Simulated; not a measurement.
# BeRhS3: from a guess to a relaxed structure, part 2 of 2

The task: take a trial cell of BeRhS3 to zero force and stress.

DFT PBE, scalar-relativistic, plane waves, PAW.

## Step 4: Relaxation on the finer mesh

The end of the coarse run is made exact in the group found at a tolerance of 0.06 Å and reduced to its primitive cell. The moments had died out, so spin is switched off.

The input, input.yaml:

```yaml
crystal:
  lattice:
    - [4.6222414747, 0.0, 0.0]
    - [0.0, 4.6222414747, 0.0]
    - [0.0, 0.0, 4.6222414747]
  atoms:
    - { symbol: Be, position: [0.5, 0.5, 0.5] }
    - { symbol: Rh, position: [0.0, 0.0, 0.0] }
    - { symbol: S, position: [0.5, 0.0, 0.0] }
    - { symbol: S, position: [0.0, 0.5, 0.0] }
    - { symbol: S, position: [0.0, 0.0, 0.5] }
basis:
  ecutwfc: 420
kpoints:
  mp_grid: { grid: [8, 8, 8] }
hamiltonian:
  xc: pbe
scf:
  occupations: { method: gaussian, width: 0.1 }
output:
  forces: true
  stress: true
  eigenvalues: true
relax:
  adjacent_minimum: "off"
  f_tol: 0.01
  max_steps: 80
  cell: { stress_tol: 0.05 }
```

On the command line:

```
$ dft run input.yaml --threads 1 --pin off --max-ram 2560MiB --backend cpu --events-out ev --progress --plain --runs-dir out
```

Standard output, shortened:

```text
Warning: RAYON_NUM_THREADS=1 ignored (pool sized by the plan → 1); use --threads N
[...]
Pseudopotentials: kind: paw
Pseudopotential: Be, paw, valence charge 2, recommended cutoff 420 eV (normal), Be.paw
Pseudopotential: Rh, paw, valence charge 17, recommended cutoff 420 eV (normal), Rh.paw
Pseudopotential: S, paw, valence charge 6, recommended cutoff 420 eV (normal), S.paw
Functional definition: PBE
[...]
Crystal: 5 atoms, lattice volume = 98.755 Å³
Basis set: ecut = 420 eV, 1935 PW (Γ), exchange–correlation on 64×64×64 points (8 copies of the dense FFT grid, shifted against one another)
Bands: 24, of which v1, the nominal top of the filled ones, is band 19 counted from 1 (18 counted from 0)
Symmetry: 48 space group operations
Space group: Pm-3m (ITA 221), of the structure as read, at distance tolerance 4.6e-5 Å
k-points: 35 of 512
[...]
        0.000000      -0.020324      -0.000000
        0.000000      -0.000000      -0.020324
  P = ⅓ Tr σ = -0.0203 GPa (-0.203 kbar)
--- Band table (eV; the first three rows and the last of 35) ---
[... band rows left out ...]
[...]
--- Relaxed structure (2 steps of the walk, 2 accepted, 1 SCFs on fresh bases) ---
  F+E_penalty+E_count = -9197.72375604 eV   max|allowed force component| = 1.206e-30 eV/Å   (the final SCF, on the basis selected at the relaxed cell)
  cell:  # Å, volume = 98.5218 Å³
    - [4.618604085704883, -1.6049416203226965e-35, 3.209883240645393e-35]
    - [-1.6049416203226965e-35, 4.618604085704883, 0.0]
    - [4.81482486096809e-35, 0.0, 4.618604085704883]
  atoms:
    - { symbol: Be, position: [0.5, 0.5, 0.5] }
    - { symbol: Rh, position: [1.6276007833950143e-38, 1.763234182011264e-38, 1.0850671889300093e-38] }
    - { symbol: S, position: [0.5, 2.4414011750925455e-38, 4.4759021543362277e-38] }
    - { symbol: S, position: [-1.0850671889300128e-38, 0.5, 4.4759021543362856e-38] }
    - { symbol: S, position: [7.052936728045117e-38, 2.441401175092519e-38, 0.5] }
```

Wall time 12 s (1 thread of Arm Neoverse V2, shared host); peak memory 0.39 GiB.

The steps of the relaxation:

| step | E - E(step 1) (eV/cell) | largest force component (eV/Å) | pressure (GPa) | volume (Å³) |
| --- | --- | --- | --- | --- |
| 1 | 0.0000 | 0.0000 | -0.22 | 98.75 |
| 2 | -0.0002 | 0.0000 | -0.02 | 98.52 |
| 3 | -0.0002 | 0.0000 | -0.02 | 98.52 |

Step 1 is the start. Step 3 repeats the geometry before it on a plane-wave basis chosen anew for that cell, so its energy need not be comparable with the rows above.

|  | before | after | change |
| --- | --- | --- | --- |
| a (Å) | 4.622 | 4.619 | -0.1 % |
| b (Å) | 4.622 | 4.619 | -0.1 % |
| c (Å) | 4.622 | 4.619 | -0.1 % |
| volume (Å³/atom) | 19.75 | 19.70 | -0.2 % |
| shortest distance (Å) | 2.311 | 2.309 | -0.1 % |
| space group (0.01 Å) | Pm-3m | Pm-3m | same |

The run keeps the 48 symmetry operations of the start, so it could not have lowered the symmetry.

## Step 5: Summary of results

The summary covers parts 1 to 2. Changes of volume or cell count from the first structure of part 1.

| quantity | value |
| --- | --- |
| symmetry at the end (tolerance 0.05 Å) | space group Pm-3m (No. 221) |
| conventional cell | a = 4.619 Å, b = 4.619 Å, c = 4.619 Å, α = 90.00°, β = 90.00°, γ = 90.00° |
| volume | 19.70 Å³/atom |
| energy over the elements | +0.83 eV/atom |
| gap on the mesh | none (metal) |

**Reading.** The space group Pm-3m (No. 221) is kept, and the volume per atom grows by 21.8 % from the first guess. With a positive formation energy it can't be a ground state. No finished test with a distortion of lower symmetry is shown, so the end may be a saddle point. A spin-polarised run here lost its starting moments, which speaks against magnetism, though one start doesn't rule it out. Other magnetic orders were not searched.
